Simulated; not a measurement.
# NiS: magnetic states, part 2 of 4

Aim: for NiS, compare magnetic states; the runs are single point and relaxing cell and atoms.

DFT PBE+U, scalar-relativistic, plane waves, PAW. Earlier steps stand in the parts before.

### 3 Single point: no spin

Input file input.yaml:

```yaml
crystal:
  lattice:
    - [3.425, 0.0, 0.0]
    - [-1.7125, 2.966137008, 0.0]
    - [0.0, 0.0, 5.34]
  atoms:
    - { symbol: Ni, position: [0.0, 0.0, 0.0] }
    - { symbol: Ni, position: [0.0, 0.0, 0.5] }
    - { symbol: S, position: [0.3333333333, 0.6666666667, 0.25] }
    - { symbol: S, position: [0.6666666667, 0.3333333333, 0.75] }
scf:
  occupations: { method: gaussian, width: 0.02 }
output:
  forces: true
  stress: true
hamiltonian:
  hubbard: { sites: [{ species: Ni, l: d, u_eff: 2.0 }] }
  xc: pbe
kpoints:
  mp_grid: { grid: [16, 16, 10] }
```

Started as:

```
$ dft run input.yaml --threads 4 --pin off --max-ram 8192MiB --backend cpu --events-out ev --progress --plain --runs-dir out
```

What it wrote, shortened:

```text
Warning: RAYON_NUM_THREADS=4 ignored (pool sized by the plan → 4); use --threads N
Ni: projections on atomic orbitals take those of the free atom [Ne] 3s2 3p6 3d8 4s2, of charge +0.00 (hamiltonian.pseudopotentials.projection_atoms); the dataset's partial waves leave at most 1.6e-6 of an orbital's norm unspanned inside its sphere
[...]
Fermi energy:    12.867103 eV
[...]
--- Forces (eV/Å), atoms counted from 1 ---
  atom   1  Ni     0.00000000     0.00000000     0.00000000
  atom   2  Ni     0.00000000    -0.00000000     0.00000000
  atom   3  S      0.00000000     0.00000000    -0.00000000
  atom   4  S     -0.00000000    -0.00000000     0.00000000
[...]
--- Stress (GPa, compression-positive) ---
       -0.732549      -0.000000       0.000000
       -0.000000      -0.732549      -0.000000
        0.000000      -0.000000      -3.809014
  P = ⅓ Tr σ = -1.7580 GPa (-17.580 kbar)
Occupation matrices written to <dir>
```

Run time: 5.8 s. Hardware: 4 threads of Arm Neoverse V1, shared host; peak memory 0.65 GiB.

### 4 Single point: moments ++

input.yaml, as its differences from that of step 3:

```diff
@@ -6,6 +6,8 @@
   atoms:
-    - { symbol: Ni, position: [0.0, 0.0, 0.0] }
-    - { symbol: Ni, position: [0.0, 0.0, 0.5] }
+    - { symbol: Ni, position: [0.0, 0.0, 0.0], spin: 1.5 }
+    - { symbol: Ni, position: [0.0, 0.0, 0.5], spin: 1.5 }
     - { symbol: S, position: [0.3333333333, 0.6666666667, 0.25] }
     - { symbol: S, position: [0.6666666667, 0.3333333333, 0.75] }
+magnetization:
+  spin_polarized: true
 scf:
@@ -15,2 +17,3 @@
   stress: true
+  populations: true
 hamiltonian:
```

Started as:

```
$ dft run input.yaml --threads 4 --pin off --max-ram 8192MiB --backend cpu --events-out ev --progress --plain --runs-dir out
```

What it wrote:

```text
Warning: RAYON_NUM_THREADS=4 ignored (pool sized by the plan → 4); use --threads N
Ni: projections on atomic orbitals take those of the free atom [Ne] 3s2 3p6 3d8 4s2, of charge +0.00 (hamiltonian.pseudopotentials.projection_atoms); the dataset's partial waves leave at most 1.6e-6 of an orbital's norm unspanned inside its sphere
S: projections on atomic orbitals take those of the free atom [Ne] 3s2 3p4, of charge +0.00 (hamiltonian.pseudopotentials.projection_atoms); the dataset's partial waves leave at most 1.6e-7 of an orbital's norm unspanned inside its sphere
Engine: dft, aarch64-unknown-linux-gnu
Pseudopotentials: kind: paw
Pseudopotential: Ni, paw, valence charge 18, recommended cutoff 420 eV (normal), Ni.paw
Pseudopotential: S, paw, valence charge 6, recommended cutoff 420 eV (normal), S.paw
Functional definition: PBE
  parameter kappa = 0.804
  parameter beta = 0.06672455060314922
  exchange = pbe_x(kappa = kappa, mu = beta*pi^2/3)
  correlation = pbe_c(beta = beta)
Crystal: 4 atoms, lattice volume = 54.249 Å³
Basis set: ecut = 420 eV, 1085 PW (Γ), exchange–correlation on 48×48×72 points (8 copies of the dense FFT grid, shifted against one another)
Bands: 31, of which v1, the nominal top of the filled ones, is band 24 counted from 1 (23 counted from 0)
Symmetry: 24 space group operations
Space group: P63/mmc (ITA 194), of the structure as read, at distance tolerance 3.8e-5 Å
Magnetic group: BNS 194.263 (UNI 1493), of the structure as read, at distance tolerance 3.8e-5 Å
k-points: 180 of 2560
Non-local potential: Ni, projectors of the file, l = 0: 3, l = 1: 2, l = 2: 3, l = 3: 1
Non-local potential: S, projectors of the file, l = 0: 2, l = 1: 2, l = 2: 2
PAW form: soft (Blöchl's): semilocal exchange-correlation on the pseudo side does not see the compensation charge
PAW one-centre angular grid: Ni, 590 points (default); XC on 64 Gauss nodes
PAW one-centre angular grid: S, 110 points (default); XC on 64 Gauss nodes
Initial density: superposition of atomic densities (chi_scale 0.1, normalization cell)
Starting moments: Σ|m| = 3 μB on 2 of 4 sites
Initial wavefunctions: pseudopotential atomic-orbital guess
Functional: x = pbe(κ = 0.804, μ = 0.2195149727645171), c = pbe(β = 0.06672455060314922)
SCF iter   1: F=—  HF=-13483.149622 eV  |F-HF|=—  |Δ(HF+E_count)|=         —  Δρ=1.67e-1 (↑2.34e-2 ↓1.67e-1)  dr2=1.17e1  dr2_m=3.69e0  M=0.940 μB ∫|m|=0.969 μB  β_m=0.30  ethr=3.10e-3  ⟨swp⟩=5.8  Hψ=44121  notcnv=0
preconditioner: auto → Kerker (q_TF=auto, 2.673 Å⁻¹)  [metal: Δε(μ)=0.003 eV  Ē_g=9.906 eV  σ=0.020 eV  W_gap=0.09  n_scr=22 (ndim 8)  ℏωp=28.5 eV  f_vac=0.000  D(μ)=2.85/eV (n_scr^D=22)]
spin=Collinear: Kerker preconditioning applied to the charge; magnetization (m = ρ↑ − ρ↓) channel mixes plain (no charge-response kernel on spin).
SCF iter   2: F=—  HF=-13482.482269 eV  |F-HF|=—  |Δ(HF+E_count)|=   6.67e-1  Δρ=5.27e-2 (↑5.27e-2 ↓3.91e-2)  dr2=3.64e-1  dr2_m=8.17e-1  M=1.448 μB ∫|m|=1.459 μB  β_m=0.30  ethr=3.10e-3  ⟨swp⟩=3.0  Hψ=25157  notcnv=0  defer=794
SCF iter   3: F=—  HF=-13482.556478 eV  |F-HF|=—  |Δ(HF+E_count)|=   7.42e-2  Δρ=5.05e-2 (↑2.96e-2 ↓5.05e-2)  dr2=5.11e-1  dr2_m=7.15e-1  M=1.240 μB ∫|m|=1.252 μB  β_m=0.30  ethr=7.59e-4  ⟨swp⟩=2.6  Hψ=21960  notcnv=0  defer=775
SCF iter   4: F=—  HF=-13482.571082 eV  |F-HF|=—  |Δ(HF+E_count)|=   1.46e-2  Δρ=3.38e-2 (↑3.38e-2 ↓7.55e-3)  dr2=3.66e-1  dr2_m=1.91e-1  M=1.441 μB ∫|m|=1.448 μB  β_m=0.30  ethr=7.59e-4  ⟨swp⟩=2.7  Hψ=17771  notcnv=0  defer=775
SCF iter   5: F=—  HF=-13482.621838 eV  |F-HF|=—  |Δ(HF+E_count)|=   5.08e-2  Δρ=2.35e-2 (↑2.35e-2 ↓1.29e-2)  dr2=6.61e-2  dr2_m=1.60e-1  M=1.344 μB ∫|m|=1.351 μB  β_m=0.30  ethr=7.59e-4  ⟨swp⟩=2.0  Hψ=15734  notcnv=0  defer=769
SCF iter   6: F=—  HF=-13482.655817 eV  |F-HF|=—  |Δ(HF+E_count)|=   3.40e-2  Δρ=1.59e-2 (↑1.55e-2 ↓1.59e-2)  dr2=1.37e-3  dr2_m=1.21e-1  M=1.279 μB ∫|m|=1.286 μB  β_m=0.30  ethr=1.38e-4  ⟨swp⟩=2.1  Hψ=17457  notcnv=0  defer=769
Mixer restart at iter 6: flushing history
spin-set hold released at iteration 6 (site moments contracting): the magnetisation degrees of freedom join the quasi-Newton model from the next iteration; the mixer history was flushed
SCF iter   7: F=—  HF=-13482.677391 eV  |F-HF|=—  |Δ(HF+E_count)|=   2.16e-2  Δρ=1.32e-2 (↑1.23e-2 ↓1.32e-2)  dr2=1.01e-3  dr2_m=8.03e-2  M=1.248 μB ∫|m|=1.254 μB  β_m=0.54  ethr=2.85e-6  ⟨swp⟩=2.0  Hψ=16689  notcnv=0  defer=769
SCF iter   8: F=—  HF=-13482.707968 eV  |F-HF|=—  |Δ(HF+E_count)|=   3.06e-2  Δρ=4.38e-3 (↑4.25e-3 ↓4.38e-3)  dr2=2.85e-4  dr2_m=9.23e-3  M=1.106 μB ∫|m|=1.112 μB  β_m=0.82  ethr=2.11e-6  ⟨swp⟩=2.5  Hψ=21307  notcnv=0  defer=769
SCF iter   9: F=—  HF=-13482.715720 eV  |F-HF|=—  |Δ(HF+E_count)|=   7.75e-3  Δρ=5.24e-3 (↑2.46e-3 ↓5.24e-3)  dr2=3.91e-3  dr2_m=7.17e-3  M=0.909 μB ∫|m|=0.915 μB  β_m=0.91  ethr=5.93e-7  ⟨swp⟩=2.6  Hψ=25525  notcnv=0  defer=754
SCF iter  10: F=—  HF=-13482.726295 eV  |F-HF|=—  |Δ(HF+E_count)|=   1.06e-2  Δρ=6.46e-3 (↑6.46e-3 ↓2.42e-3)  dr2=2.49e-2  dr2_m=2.71e-3  M=0.756 μB ∫|m|=0.762 μB  β_m=0.20  ethr=5.93e-7  ⟨swp⟩=3.0  Hψ=25542  notcnv=0  defer=754
SCF iter  11: F=—  HF=-13482.728366 eV  |F-HF|=—  |Δ(HF+E_count)|=   2.07e-3  Δρ=3.09e-3 (↑3.09e-3 ↓2.47e-3)  dr2=4.97e-3  dr2_m=1.74e-3  M=0.571 μB ∫|m|=0.579 μB  β_m=0.90  ethr=5.93e-7  ⟨swp⟩=2.5  Hψ=23838  notcnv=0  defer=802
SCF iter  12: F=—  HF=-13482.740788 eV  |F-HF|=—  |Δ(HF+E_count)|=   1.24e-2  Δρ=2.90e-3 (↑2.90e-3 ↓9.10e-4)  dr2=5.07e-3  dr2_m=1.07e-3  M=0.285 μB ∫|m|=0.291 μB  β_m=0.77  ethr=5.93e-7  ⟨swp⟩=2.9  Hψ=23844  notcnv=0  defer=802
SCF iter  13: F=—  HF=-13482.745644 eV  |F-HF|=—  |Δ(HF+E_count)|=   4.86e-3  Δρ=1.96e-3 (↑1.13e-3 ↓1.96e-3)  dr2=3.91e-3  dr2_m=3.87e-4  M=-0.032 μB ∫|m|=0.034 μB  β_m=0.97  ethr=5.93e-7  ⟨swp⟩=2.9  Hψ=24837  notcnv=0  defer=769
SCF iter  14: F=—  HF=-13482.743836 eV  |F-HF|=—  |Δ(HF+E_count)|=   1.81e-3  Δρ=3.50e-3 (↑9.77e-4 ↓3.50e-3)  dr2=5.38e-3  dr2_m=1.88e-3  M=0.183 μB ∫|m|=0.186 μB  β_m=0.95  ethr=5.93e-7  ⟨swp⟩=2.9  Hψ=23931  notcnv=0  defer=775
SCF iter  15: F=—  HF=-13482.745544 eV  |F-HF|=—  |Δ(HF+E_count)|=   1.71e-3  Δρ=7.26e-4 (↑3.12e-4 ↓7.26e-4)  dr2=4.04e-4  dr2_m=2.61e-5  M=0.025 μB ∫|m|=0.025 μB  β_m=0.95  ethr=5.93e-7  ⟨swp⟩=2.4  Hψ=21797  notcnv=0  defer=787
SCF iter  16: F=—  HF=-13482.745520 eV  |F-HF|=—  |Δ(HF+E_count)|=   2.31e-5  Δρ=5.23e-5 (↑5.23e-5 ↓3.37e-5)  dr2=3.43e-6  dr2_m=3.56e-7  M=0.003 μB ∫|m|=0.003 μB  β_m=0.97  ethr=5.93e-7  ⟨swp⟩=2.1  Hψ=14460  notcnv=0  defer=787
SCF iter  17: F=—  HF=-13482.745521 eV  |F-HF|=—  |Δ(HF+E_count)|=   2.01e-7  Δρ=7.33e-5 (↑2.05e-5 ↓7.33e-5)  dr2=4.16e-6  dr2_m=4.71e-7  M=-0.004 μB ∫|m|=0.004 μB  β_m=0.99  ethr=7.14e-9  ⟨swp⟩=2.0  Hψ=17336  notcnv=0  defer=787
SCF iter  18: F=—  HF=-13482.745521 eV  |F-HF|=—  |Δ(HF+E_count)|=   1.39e-7  Δρ=2.30e-5 (↑2.02e-5 ↓2.30e-5)  dr2=6.89e-8  dr2_m=2.20e-7  M=-0.003 μB ∫|m|=0.003 μB  β_m=0.99  ethr=2.08e-10  ⟨swp⟩=8.4  Hψ=52995  notcnv=0
iter 19 did not close the SCF: its close was put off for a magnetic moment that had not settled (scf_convergence_deferred on its scf_iter line)
SCF iter  19: F=-13482.745521 eV  HF=-13482.745521 eV  |F-HF|=1.24e-9  |Δ(HF+E_count)|=   3.23e-7  Δρ=3.19e-6 (↑3.19e-6 ↓1.69e-6)  dr2=5.05e-9  dr2_m=1.33e-9  M=-0.000 μB ∫|m|=0.000 μB  β_m=1.00  ethr=1.44e-10  ⟨swp⟩=5.0  Hψ=46024  notcnv=0
iter 20 did not close the SCF: its close was put off for a magnetic moment that had not settled (scf_convergence_deferred on its scf_iter line)
SCF iter  20: F=-13482.745521 eV  HF=-13482.745521 eV  |F-HF|=2.18e-11  |Δ(HF+E_count)|=   3.06e-9  Δρ=8.92e-7 (↑8.92e-7 ↓3.92e-7)  dr2=1.60e-10  dr2_m=1.61e-10  M=0.000 μB ∫|m|=0.000 μB  β_m=0.98  ethr=1.05e-11  ⟨swp⟩=2.0  Hψ=29825  notcnv=0
SCF iter  21: F=-13482.745521 eV  HF=-13482.745521 eV  |F-HF|=9.09e-12  |Δ(HF+E_count)|=  9.82e-11  Δρ=1.72e-7 (↑1.72e-7 ↓1.37e-7)  dr2=5.26e-12  dr2_m=9.80e-12  M=0.000 μB ∫|m|=0.000 μB  ethr=1.00e-12  ⟨swp⟩=1.5  Hψ=27689  notcnv=0
SCF 1 converged in 21 iterations: F = -13482.745521 eV  dr2 = 5.26e-12
Symmetry: 12 space group operations
k-points: 264 of 2560
Initial density: read from a saved state, or passed on in memory by an earlier SCF of this step, an earlier step, the calling program or the single point that the run made first
Starting moments: Σ|m| = 3 μB on 2 of 4 sites; this step starts from the density that it was given
Initial wavefunctions: those read from a saved state, or passed on in memory by an earlier step or the calling program
iter 1 solved again at ethr=1.00e-12 eV; its pass at ethr=2.08e-6 eV (dr2=5.20e-12 eV) is discarded
SCF iter   1: F=—  HF=-13482.745521 eV  |F-HF|=—  |Δ(HF+E_count)|=         —  Δρ=1.72e-7 (↑1.72e-7 ↓1.36e-7)  dr2=5.20e-12  dr2_m=9.84e-12  M=0.000 μB ∫|m|=0.000 μB  ethr=1.00e-12  ⟨swp⟩=1.0  Hψ=79992  notcnv=0
preconditioner: auto → Kerker (q_TF=auto, 2.673 Å⁻¹)  [metal: Δε(μ)=0.008 eV  Ē_g=9.376 eV  σ=0.020 eV  W_gap=0.23  n_scr=22 (ndim 8)  ℏωp=28.5 eV  f_vac=0.000  D(μ)=2.65/eV (n_scr^D=22)]
spin=Collinear: Kerker preconditioning applied to the charge; magnetization (m = ρ↑ − ρ↓) channel mixes plain (no charge-response kernel on spin).
SCF iter   2: F=—  HF=-13483.026076 eV  |F-HF|=—  |Δ(HF+E_count)|=   2.81e-1  Δρ=1.11e-2 (↑1.11e-2 ↓1.05e-2)  dr2=9.17e-2  dr2_m=2.47e-2  M=0.000 μB ∫|m|=2.083 μB  ethr=3.84e-6  ⟨swp⟩=1.9  Hψ=91276  notcnv=0
SCF iter   3: F=—  HF=-13483.031765 eV  |F-HF|=—  |Δ(HF+E_count)|=   5.69e-3  Δρ=1.72e-3 (↑1.72e-3 ↓7.51e-4)  dr2=1.42e-3  dr2_m=4.75e-4  M=-0.000 μB ∫|m|=2.373 μB  ethr=2.08e-6  ⟨swp⟩=1.5  Hψ=58969  notcnv=0
SCF iter   4: F=—  HF=-13483.031551 eV  |F-HF|=—  |Δ(HF+E_count)|=   2.14e-4  Δρ=4.55e-4 (↑4.55e-4 ↓2.75e-4)  dr2=2.16e-5  dr2_m=6.44e-5  M=-0.000 μB ∫|m|=2.378 μB  ethr=2.08e-6  ⟨swp⟩=1.0  Hψ=45371  notcnv=0
SCF iter   5: F=—  HF=-13483.031583 eV  |F-HF|=—  |Δ(HF+E_count)|=   3.11e-5  Δρ=5.09e-5 (↑4.22e-5 ↓5.09e-5)  dr2=3.00e-6  dr2_m=1.06e-7  M=0.000 μB ∫|m|=2.386 μB  ethr=2.77e-7  ⟨swp⟩=1.0  Hψ=35422  notcnv=0
SCF iter   6: F=-13483.031582 eV  HF=-13483.031582 eV  |F-HF|=9.84e-9  |Δ(HF+E_count)|=   2.82e-7  Δρ=4.22e-6 (↑3.68e-6 ↓4.22e-6)  dr2=1.36e-8  dr2_m=5.94e-9  M=0.000 μB ∫|m|=2.386 μB  ethr=2.08e-10  ⟨swp⟩=2.0  Hψ=46832  notcnv=0
SCF iter   7: F=-13483.031582 eV  HF=-13483.031582 eV  |F-HF|=9.95e-9  |Δ(HF+E_count)|=  3.46e-11  Δρ=4.22e-6 (↑3.70e-6 ↓4.22e-6)  dr2=1.37e-8  dr2_m=5.95e-9  M=0.000 μB ∫|m|=2.386 μB  ethr=2.83e-11  ⟨swp⟩=1.7  Hψ=54444  notcnv=0
SCF 2 converged in 7 iterations: F = -13483.031582 eV  dr2 = 1.37e-8
iter 1 solved again at ethr=2.87e-11 eV; its pass at ethr=3.10e-3 eV (dr2=1.38e-8 eV) is discarded
SCF iter   1: F=—  HF=-13483.031582 eV  |F-HF|=—  |Δ(HF+E_count)|=         —  Δρ=4.22e-6 (↑3.69e-6 ↓4.22e-6)  dr2=1.37e-8  dr2_m=5.94e-9  M=0.000 μB ∫|m|=2.386 μB  β_m=0.30  ethr=2.87e-11  ⟨swp⟩=1.1  Hψ=60721  notcnv=0
preconditioner: auto → Resta (q_TF=auto, 2.673 Å⁻¹)  ε∞=9.6  [insulator: Δε(μ)=0.090 eV  Ē_g=9.698 eV  σ=0.020 eV  W_gap=1.00  n_scr=22 (ndim 8)  ℏωp=28.5 eV  f_vac=0.000  D(μ)=0.00/eV (n_scr^D=0)  ε∞_Penn≈9.6]
spin=Collinear: Resta preconditioning applied to the charge; magnetization (m = ρ↑ − ρ↓) channel mixes plain (no charge-response kernel on spin).
SCF iter   2: F=-13483.031582 eV  HF=-13483.031582 eV  |F-HF|=3.81e-9  |Δ(HF+E_count)|=   1.67e-9  Δρ=3.63e-6 (↑3.16e-6 ↓3.63e-6)  dr2=5.91e-9  dr2_m=4.97e-9  M=0.000 μB ∫|m|=2.386 μB  ethr=2.86e-11  ⟨swp⟩=5.0  Hψ=48323  notcnv=0
SCF 3 converged in 2 iterations: F = -13483.031582 eV  dr2 = 5.91e-9
WARN: the starting moments were not kept: 1 of 2 ended reversed and 1 kept their direction, counting a site from 0.1 of the cell's largest site moment. The largest reversed, site 1 (counted from 0, in the order of the report's site_moments_mub), started with +1.5 μB and closes at -1.0e0 μB in its sphere. The net magnetisation is 3.8e-9 μB in size, at most 0.1 of the 3 μB that the starting moments add up to as vectors. The SCF closed on another magnetic arrangement than the starting moments describe; that does not show which of the two is lower. This SCF took its magnetisation from a saved state (the deck's checkpoint.read, a session's seed or a resume), or from the single point or search that the run made first, and not from the starting moments. Where the run's atoms have moved since that state, how it is taken is a key of its own (checkpoint.density_extrapolation: follow_atoms, where typed, takes the whole of its magnetisation to them with its atoms, but for some exceptions; the density_extrapolation keyword of a session's seed is the same key). To be rid of a resumed run's state, run its deck in a fresh run directory. To be rid of the state of a single point that the run made first, give starting moments in the input or, where a deck that gives them still makes one, type scf.lower_state_search: off. To try another start, run it without that state.
SCF converged after 2 iterations
Magnetization: 0.0000 μB (24.0000 up, 24.0000 down)
Absolute magnetization: 2.3873 μB (∫|ρ↑−ρ↓|, with the PAW one-centre terms)
Spin contamination: 1.2285 ħ² per cell (⟨S²⟩ above its minimum at these occupations)
Per-site moments (μB) at R_I (Å): [(1.0186336295008187, 0.9841763609148467), (-1.0186287694309544, 0.9841763609148467), (-2.003483540219637e-6, 0.9841763609148467), (-2.0034835402529613e-6, 0.9841763609148467)]
Free energy (F): -13483.031582 eV
Harris-Foulkes:  -13483.031582 eV  (|F-HF|=3.81e-9)
Internal energy: -13483.031582 eV  (E = F + TS)
E sigma→0 (E₀):  -13483.031582 eV
Entropy (-TS):   -0.000000 eV (-0.000 meV/atom)
Fermi energy:    12.969673 eV
--- Per-component energies (eV) ---
  E_band       = -713.876232
  E_kinetic    = 779.314265
  E_local      = -8972.543853  (includes V_loc(G=0)·N_el)
  E_nonlocal   = 1341.702939
  E_hartree    = 3810.406711
  E_xc         = -362.975410
  E_vxc        = -392.630950  (∫ρ·V_xc dr)
  E_hubbard    = 1.418596  (on-site DFT+U / exact-exchange correction)
  E_vhub       = -14.556175  (the Hubbard potential's part of the band-sum identity)
  E_paw        = -4469.328742  (= ΣΔE_a)
  E_vpaw       = -1075.972943  (= ΣTr[D̂ρ^β])
  E_aug_tail   = 0.000938  (compensation charges beyond the density's cutoff)
  E_ewald      = -5611.027025
  E_smearing   = -0.000000  (= −TS)
  E_closure    = 0.000000  (closes the sum)
  Σ components = -13483.031582   (vs F -13483.031582, Δ=0.00e0)
--- Forces (eV/Å), atoms counted from 1 ---
  atom   1  Ni    -0.00000000     0.00000000     0.00000000
  atom   2  Ni     0.00000000     0.00000000     0.00000000
  atom   3  S      0.00000000     0.00000000     0.00000889
  atom   4  S      0.00000000    -0.00000000    -0.00000889
  max |Σ_I F_I| component: 4.22e-30 eV/Å
--- Stress (GPa, compression-positive) ---
        5.415035      -0.000000       0.000000
       -0.000000       5.415035       0.000000
        0.000000       0.000000       3.746865
  P = ⅓ Tr σ = 4.8590 GPa (48.590 kbar)
--- Band table (eV; the first three rows and the last of 528) ---
  k-point 0 ↑: bands = ["-91.1585", "-89.8535", "-51.5956", "-51.5406", "-51.5406", "-50.3100", "-50.2781", "-50.2781", "-2.6392", "-0.3464", "5.2307", "7.6733", "7.6733", "8.7836", "9.3958", "9.3958", "9.9505", "9.9505", "10.9727", "10.9727", "11.5705", "11.5705", "11.5732", "12.2086", "14.5204", "14.5204", "16.7393", "17.3673", "19.7780", "19.7780", "23.0775"]
  k-point 1 ↑: bands = ["-91.1585", "-89.8535", "-51.5956", "-51.5406", "-51.5406", "-50.3101", "-50.2781", "-50.2781", "-2.6005", "-0.4382", "5.3779", "7.6931", "7.6931", "8.7885", "9.4057", "9.4057", "9.8954", "9.8954", "10.8359", "10.8359", "11.5106", "11.7678", "11.7678", "12.0182", "14.4929", "14.4929", "16.8275", "17.5491", "19.7904", "19.7904", "22.7841"]
  k-point 2 ↑: bands = ["-91.1584", "-89.8535", "-51.5955", "-51.5406", "-51.5406", "-50.3102", "-50.2781", "-50.2781", "-2.4854", "-0.6835", "5.7859", "7.7488", "7.7488", "8.7814", "9.4301", "9.4301", "9.7480", "9.7480", "10.6408", "10.6408", "11.3259", "11.5710", "12.1311", "12.1311", "14.4123", "14.4123", "17.0775", "17.9791", "19.8366", "19.8366", "22.0140"]
  k-point 263 ↓: bands = ["-91.1582", "-89.8532", "-51.5948", "-51.5431", "-51.5427", "-50.3102", "-50.2809", "-50.2804", "-0.2741", "-0.2609", "6.3720", "6.3963", "6.9421", "6.9504", "8.1877", "8.1957", "9.8288", "9.9089", "9.9525", "10.4507", "10.7951", "10.9343", "11.2121", "11.2751", "14.3602", "14.4591", "18.3866", "18.4288", "19.1519", "19.2308", "21.9160"]
Occupation matrices written to <dir>
--- Löwdin populations: 4 sites ---
  site symbol       q [e]    m [muB]
     0     Ni     17.2958     0.9740
     1     Ni     17.2958    -0.9740
     2      S      6.5127    -0.0000
     3      S      6.5127    -0.0000
  spilling = 0.007981 (of n_electrons = 48.000000)
```

Run time: 1.9 min. Hardware: 4 threads of Arm Neoverse V1, shared host; peak memory 2.6 GiB.

Site by site:

```tsv
atom	moment in the atom's sphere (μB)	Löwdin electrons
Ni1	1.02	17.30
Ni2	-1.02	17.30
S3	0.00	6.51
S4	0.00	6.51
```

The Löwdin counts miss 0.38 of the 48 electrons, which the atomic orbitals do not span, so they are no charges.

(Part 2 of 4 ends here.)
